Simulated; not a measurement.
A run of the program is set up as follows.

Contents of input:

```
crystal:
  lattice:
    - [3.8153823525, 0.0, 0.0]
    - [-1.9076911762, 3.3042180424, 0.0]
    - [0.0, 0.0, 6.6061161862]
  atoms:
    - { symbol: Hf, position: [0.3333333333, 0.6666666667, 0.02986153] }
    - { symbol: Te, position: [0.0, 0.0, 0.74742521] }
    - { symbol: S, position: [0.6666666667, 0.3333333333, 0.22271426] }
hamiltonian:
  xc: { exchange: pbe, correlation: pbe, exx: { coeff: 0.2, omega: 0.2 } }
  pseudopotentials: { kind: paw }
kpoints:
  mp_grid: { grid: [4, 4, 2] }
scf:
  occupations: { method: fermi_dirac, width: 0.05 }
output:
  forces: true
  stress: true
  eigenvalues: true
```

Q: Estimate the pressure.

A: 1.2 GPa.

Q: What does it give for the largest force?

A: 0.206 eV/Å.

Q: What does it give for the band gap on the k mesh?

A: 0.30 eV, indirect (least direct gap 1.07 eV).

Forces in eV/Å, atoms in the order of the input:
```
Hf   0.000  0.000 -0.206
Te   0.000  0.000  0.096
S    0.000  0.000  0.110
```

Caveat: the k mesh is coarse (spacing up to 0.48 Å⁻¹), so the values aren't converged, least of all with exact exchange; spin-orbit coupling is left out, which moves the levels of the heavy elements; the PAW data sets come from PBE, with cores solved anew for the run's functional, which leaves a small shift of forces and pressure; the thresholds are loose for stress. A k mesh can miss the band edges.

Timing: a run of the calculation behind this (3 atoms in its input) took 14 s on 2 threads of Intel Xeon 6975P-C (Granite Rapids), with a peak memory of 1.1 GiB. The command was `dft run input.yaml --threads 2 --pin off --max-ram 5632MiB --backend cpu --events-out ev --progress --plain --runs-dir out`. The host was shared, so the time is rough. The program was a development build.
